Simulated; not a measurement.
# AlGa2: further runs on a relaxed guess

This session takes a relaxed cell of AlGa2 and sets out to compute bands, density of states and charges, tighten the relaxation, test it by its phonons and repeat the electronic structure at other levels of theory.

Method: DFT PBE, scalar-relativistic, plane waves, PAW, unless a step names another level.

3 further runs of the same task are left out: 1 that didn't finish, 2 set aside as unsound or not needed.

### 1 The starting structure

Symmetry: P6_3/mmc, No. 194, hexagonal system. Conventional cell: a = 2.946 Å, b = 2.946 Å, c = 14.299 Å, α = 90.00°, β = 90.00°, γ = 120.00°. Al (site symmetry -3m) is surrounded by 6 Ga at 2.82 Å and 6 Al at 2.95 Å. Ga (site symmetry 3m) is surrounded by 7 Ga at 2.64 to 2.95 Å and 3 Al at 2.82 Å.

As a file:

```
CELL_PARAMETERS angstrom
2.94595 0.00000 0.00000
-1.47298 2.55127 0.00000
0.00000 0.00000 14.29949
ATOMIC_POSITIONS crystal
Al 0.00000 0.00000 0.00000
Al 0.00000 0.00000 0.50000
Ga 0.33333 0.66667 0.84242
Ga 0.33333 0.66667 0.65758
Ga 0.66667 0.33333 0.15758
Ga 0.66667 0.33333 0.34242
```

The cell was relaxed beforehand at this level, from a database cell with other species swapped in; it is a trial structure. At a tolerance of 0.05 Å it has space group P6_3/mmc (No. 194); it has 17.91 Å³/atom, an uncorrected energy of +0.01 eV/atom over the elements.

### 2 Electronic structure at the relaxed geometry

File input.yaml:

```yaml
crystal:
  lattice:
    - [2.9459528056, 0.0, 0.0]
    - [-1.4729764028, 2.551269968, 0.0]
    - [0.0, 0.0, 14.2994880272]
  atoms:
    - { symbol: Al, position: [0.0, 0.0, 0.0] }
    - { symbol: Al, position: [0.0, 0.0, 0.5] }
    - { symbol: Ga, position: [0.3333333333, 0.6666666667, 0.8424185722] }
    - { symbol: Ga, position: [0.3333333333, 0.6666666667, 0.6575814278] }
    - { symbol: Ga, position: [0.6666666667, 0.3333333333, 0.1575814278] }
    - { symbol: Ga, position: [0.6666666667, 0.3333333333, 0.3424185722] }
basis:
  ecutwfc: 420
kpoints:
  mp_grid: { grid: [12, 12, 4] }
  band_path:
    path:
      - [[0.0, 0.0, 0.0], [0.5, 0.0, 0.0], [0.33333333, 0.33333333, 0.0], [0.0, 0.0, 0.0], [0.0, 0.0, 0.5], [0.5, 0.0, 0.5], [0.33333333, 0.33333333, 0.5], [0.0, 0.0, 0.5]]
      - [[0.5, 0.0, 0.5], [0.5, 0.0, 0.0]]
      - [[0.33333333, 0.33333333, 0.5], [0.33333333, 0.33333333, 0.0]]
    npoints: 14
hamiltonian:
  xc: pbe
scf:
  occupations: { method: gaussian, width: 0.1 }
  n_extra_bands: 15
output:
  forces: true
  stress: true
  eigenvalues: true
  populations: true
  dos: { projected: true, de: 0.02, nscf_kmesh: { grid: [15, 15, 5] } }
  bader: true
```

Launch:

```
$ dft run input.yaml --threads 1 --pin off --max-ram 2560MiB --backend cpu --events-out ev --progress --plain --runs-dir out
```

The log of the run:

```text
Warning: RAYON_NUM_THREADS=1 ignored (pool sized by the plan → 1); use --threads N
scf.n_extra_bands = 15 over 29 filled bands (N_el = 58.0): the run solves 44 bands
Engine: dft, x86_64-unknown-linux-gnu
Pseudopotentials: kind: paw
Pseudopotential: Al, paw, valence charge 3, recommended cutoff 420 eV (normal), Al.paw
Pseudopotential: Ga, paw, valence charge 13, recommended cutoff 420 eV (normal), Ga.paw
Functional definition: PBE
  parameter kappa = 0.804
  parameter beta = 0.06672455060314922
  exchange = pbe_x(kappa = kappa, mu = beta*pi^2/3)
  correlation = pbe_c(beta = beta)
Crystal: 6 atoms, lattice volume = 107.474 Å³
Basis set: ecut = 420 eV, 2051 PW (Γ), exchange–correlation on 40×40×192 points (8 copies of the dense FFT grid, shifted against one another)
Bands: 44, of which v1, the nominal top of the filled ones, is band 29 counted from 1 (28 counted from 0)
Symmetry: 24 space group operations
Space group: P63/mmc (ITA 194), of the structure as read, at distance tolerance 4.8e-5 Å
k-points: 57 of 576
Non-local potential: Al, projectors of the file, l = 0: 2, l = 1: 2, l = 2: 1
Non-local potential: Ga, projectors of the file, l = 0: 2, l = 1: 2, l = 2: 3, l = 3: 1
PAW form: soft (Blöchl's): semilocal exchange-correlation on the pseudo side does not see the compensation charge
PAW one-centre angular grid: Al, 110 points (default); XC on 64 Gauss nodes
PAW one-centre angular grid: Ga, 590 points (default); XC on 64 Gauss nodes
Initial density: superposition of atomic densities (neutral atoms: chi_scale 0, normalization atom), corrected by the library's trained network
Initial wavefunctions: pseudopotential atomic-orbital guess
Functional: x = pbe(κ = 0.804, μ = 0.2195149727645171), c = pbe(β = 0.06672455060314922)
SCF iter   1: F=—  HF=-16207.030519 eV  |F-HF|=—  |Δ(HF+E_count)|=         —  Δρ=2.30e-3  dr2=7.75e-3  ethr=1.77e-3  ⟨swp⟩=6.0  Hψ=10476  notcnv=0  defer=132
preconditioner: auto → Kerker (q_TF=auto, 2.462 Å⁻¹)  [metal: Δε(μ)=0.094 eV  Ē_g=17.080 eV  σ=0.100 eV  W_gap=0.45  n_scr=10 (ndim 8)  ℏωp=27.3 eV  f_vac=0.000  D(μ)=1.50/eV (n_scr^D=6)]
SCF iter   2: F=—  HF=-16207.027428 eV  |F-HF|=—  |Δ(HF+E_count)|=   3.09e-3  Δρ=1.30e-3  dr2=3.08e-3  ethr=1.34e-5  ⟨swp⟩=2.4  Hψ=4277  notcnv=0  defer=147
SCF iter   3: F=—  HF=-16207.026649 eV  |F-HF|=—  |Δ(HF+E_count)|=   7.79e-4  Δρ=7.73e-4  dr2=1.10e-3  ethr=5.31e-6  ⟨swp⟩=2.0  Hψ=3203  notcnv=0  defer=147
SCF iter   4: F=—  HF=-16207.026323 eV  |F-HF|=—  |Δ(HF+E_count)|=   3.26e-4  Δρ=2.22e-4  dr2=6.12e-5  ethr=1.90e-6  ⟨swp⟩=2.9  Hψ=3617  notcnv=0  defer=147
SCF iter   5: F=—  HF=-16207.026216 eV  |F-HF|=—  |Δ(HF+E_count)|=   1.07e-4  Δρ=6.44e-5  dr2=5.99e-6  ethr=1.05e-7  ⟨swp⟩=2.0  Hψ=3516  notcnv=0  defer=147
SCF iter   6: F=—  HF=-16207.026215 eV  |F-HF|=—  |Δ(HF+E_count)|=   1.06e-6  Δρ=1.61e-5  dr2=6.27e-7  ethr=1.03e-8  ⟨swp⟩=2.1  Hψ=2444  notcnv=0  defer=147
SCF iter   7: F=—  HF=-16207.026215 eV  |F-HF|=—  |Δ(HF+E_count)|=   7.30e-8  Δρ=1.04e-5  dr2=1.35e-7  ethr=1.72e-10  ⟨swp⟩=9.6  Hψ=12139  notcnv=0
SCF iter   8: F=-16207.026215 eV  HF=-16207.026215 eV  |F-HF|=2.86e-8  |Δ(HF+E_count)|=   3.52e-8  Δρ=3.94e-6  dr2=2.28e-8  ethr=1.72e-10  ⟨swp⟩=4.0  Hψ=7228  notcnv=0
SCF 1 converged in 8 iterations: F = -16207.026215 eV  dr2 = 2.28e-8
NSCF: frozen V_eff on 129 k-points
NSCF: frozen V_eff on 81 k-points
SCF converged after 8 iterations
Free energy (F): -16207.026215 eV
Harris-Foulkes:  -16207.026215 eV  (|F-HF|=2.86e-8)
Internal energy: -16207.018719 eV  (E = F + TS)
E sigma→0 (E₀):  -16207.022467 eV
Entropy (-TS):   -0.007496 eV (-1.249 meV/atom)
Fermi energy:    9.225732 eV
--- Per-component energies (eV) ---
  E_band       = -135.963172
  E_kinetic    = 504.764393
  E_local      = -8439.632786  (includes V_loc(G=0)·N_el)
  E_nonlocal   = 1710.369090
  E_hartree    = 4006.100719
  E_xc         = -356.945531
  E_vxc        = -290.697805  (∫ρ·V_xc dr)
  E_paw        = -8878.521933  (= ΣΔE_a)
  E_vpaw       = -1632.982377  (= ΣTr[D̂ρ^β])
  E_aug_tail   = -0.000467  (compensation charges beyond the density's cutoff)
  E_ewald      = -4753.152204
  E_smearing   = -0.007496  (= −TS)
  E_closure    = -0.000000  (closes the sum)
  Σ components = -16207.026215   (vs F -16207.026215, Δ=0.00e0)
--- Forces (eV/Å), atoms counted from 1 ---
  atom   1  Al    -0.00000000    -0.00000000    -0.00000000
  atom   2  Al    -0.00000000     0.00000000     0.00000000
  atom   3  Ga     0.00000000     0.00000000    -0.00119622
  atom   4  Ga     0.00000000     0.00000000     0.00119622
  atom   5  Ga    -0.00000000    -0.00000000     0.00119622
  atom   6  Ga    -0.00000000    -0.00000000    -0.00119622
  max |Σ_I F_I| component: 1.85e-17 eV/Å
--- Stress (GPa, compression-positive) ---
       -0.000165       0.000000       0.000000
        0.000000      -0.000165       0.000000
        0.000000       0.000000       0.042082
  P = ⅓ Tr σ = 0.0139 GPa (0.139 kbar)
--- Band table (eV; the first three rows and the last of 57) ---
  k-point 0: bands = ["-5.7763", "-5.7677", "-5.6237", "-5.6237", "-5.6237", "-5.6237", "-5.6074", "-5.6074", "-5.6074", "-5.6074", "-5.5731", "-5.5671", "-5.5092", "-5.5092", "-5.5087", "-5.5087", "-5.4196", "-5.4196", "-5.4191", "-5.4191", "-1.9261", "-1.3177", "-1.0735", "0.5277", "1.7380", "4.7606", "5.1479", "9.8661", "10.2865", "15.7254", "17.2243", "19.0355", "19.0355", "19.2200", "19.2200", "19.7370", "19.7370", "19.7957", "19.7957", "21.0884", "21.0884", "21.8978", "21.8978", "22.1990"]
  k-point 1: bands = ["-5.7751", "-5.7690", "-5.6237", "-5.6237", "-5.6237", "-5.6237", "-5.6074", "-5.6074", "-5.6074", "-5.6074", "-5.5722", "-5.5679", "-5.5091", "-5.5091", "-5.5088", "-5.5088", "-5.4195", "-5.4195", "-5.4191", "-5.4191", "-1.8817", "-1.5321", "-0.7718", "0.2135", "2.1462", "3.8821", "6.1204", "8.6608", "11.5647", "14.6374", "18.3467", "19.0584", "19.0584", "19.1878", "19.1878", "19.7469", "19.7469", "19.7878", "19.7878", "21.1809", "21.1809", "21.4596", "21.7235", "21.7235"]
  k-point 2: bands = ["-5.7721", "-5.7721", "-5.6237", "-5.6237", "-5.6237", "-5.6237", "-5.6074", "-5.6074", "-5.6074", "-5.6074", "-5.5700", "-5.5700", "-5.5090", "-5.5090", "-5.5090", "-5.5090", "-5.4193", "-5.4193", "-5.4193", "-5.4193", "-1.7488", "-1.7488", "-0.3007", "-0.3007", "2.9421", "2.9421", "7.3485", "7.3485", "13.0901", "13.0901", "19.1187", "19.1187", "19.1187", "19.1187", "19.7682", "19.7682", "19.7682", "19.7682", "19.9680", "19.9680", "21.4233", "21.4233", "21.4233", "21.4233"]
  k-point 56: bands = ["-5.6373", "-5.6373", "-5.6360", "-5.6360", "-5.6332", "-5.6332", "-5.5551", "-5.5551", "-5.5524", "-5.5524", "-5.5472", "-5.5472", "-5.5364", "-5.5364", "-5.5023", "-5.5023", "-5.4980", "-5.4980", "-5.3657", "-5.3657", "5.1417", "5.1417", "5.9354", "5.9354", "6.4535", "6.4535", "7.4288", "7.4288", "7.7021", "7.7021", "7.8717", "7.8717", "9.8581", "9.8581", "10.8402", "10.8402", "11.5451", "11.5451", "13.9745", "13.9745", "15.4399", "15.4399", "15.8286", "15.8286"]
--- Löwdin populations: 6 sites ---
  site symbol       q [e]
     0     Al      2.7575
     1     Al      2.7575
     2     Ga     13.0801
     3     Ga     13.0801
     4     Ga     13.0801
     5     Ga     13.0801
  spilling = 0.002842 (of n_electrons = 58.000000)
--- Bader charges: 6 sites ---
  site symbol  charge [e]  shift [e]
     0     Al      0.4375     0.0020
     1     Al      0.4375     0.0020
     2     Ga     -0.2187     0.0010
     3     Ga     -0.2187     0.0010
     4     Ga     -0.2187     0.0010
     5     Ga     -0.2187     0.0010
  estimated error of the sums over rays = 2.8e-4 e
```

It took 92 s on 1 thread of AMD EPYC 7R43 (Zen 3), shared host; peak memory 0.65 GiB.

Site by site:

```tsv
atom	Löwdin electrons	Bader charge (e)	Bader volume (Å³)
Al1	2.76	+0.44	14.9
Al2	2.76	+0.44	14.9
Ga3	13.08	-0.22	19.4
Ga4	13.08	-0.22	19.4
Ga5	13.08	-0.22	19.4
Ga6	13.08	-0.22	19.4
```

The Löwdin counts miss 0.16 of the 58 electrons, which the atomic orbitals do not span, so they are no charges.

From bands.tsv, the levels nearest the Fermi level at the path's corners, in eV from the Fermi level:

```
point  band 27  band 28  band 29  band 30  band 31  band 32  band 33  band 34
    Γ    -4.08     0.64     1.06     6.50     8.00     9.81     9.81     9.99
    M    -2.78    -2.77    -2.33    -1.33     0.86     1.30     1.59     2.35
    K    -2.18    -2.18    -1.91    -0.83    -0.66    -0.66    -0.36    -0.36
    Γ    -4.08     0.64     1.06     6.50     8.00     9.81     9.81     9.99
    A    -1.88    -1.88     3.86     3.86     9.89     9.89     9.89     9.89
    L    -3.45    -3.45    -1.16    -1.16     0.14     0.14     3.22     3.22
    H    -1.80    -1.80    -1.52    -1.52    -1.35    -1.35     0.63     0.63
    A    -1.88    -1.88     3.86     3.86     9.89     9.89     9.89     9.89
    L    -3.45    -3.45    -1.16    -1.16     0.14     0.14     3.22     3.22
    M    -2.78    -2.77    -2.33    -1.33     0.86     1.30     1.59     2.35
    H    -1.80    -1.80    -1.52    -1.52    -1.35    -1.35     0.63     0.63
    K    -2.18    -2.18    -1.91    -0.83    -0.66    -0.66    -0.36    -0.36
```

Counts of states by energy window (eV from the Fermi level), total and by projection:

```csv
from,to,total,Al 3s,Al 3p,Ga 4s,Ga 4p
-8,-7,1.32,0.11,0.28,0.45,0.47
-7,-6,1.61,0.15,0.32,0.55,0.57
-6,-5,1.88,0.17,0.38,0.73,0.58
-5,-4,1.68,0.20,0.31,0.59,0.56
-4,-3,1.93,0.22,0.38,0.43,0.88
-3,-2,2.22,0.21,0.49,0.42,1.06
-2,-1,2.37,0.20,0.52,0.39,1.21
-1,0,2.08,0.19,0.40,0.33,1.11
0,1,2.49,0.27,0.50,0.46,1.15
1,2,2.48,0.32,0.49,0.39,1.13
2,3,2.90,0.31,0.68,0.37,1.32
3,4,2.91,0.27,0.70,0.31,1.38
4,5,3.17,0.20,0.84,0.29,1.51
5,6,3.12,0.16,0.80,0.26,1.52
```

A further 43 or so states lie below the table's range.

(Continued in part 2 of 4.)
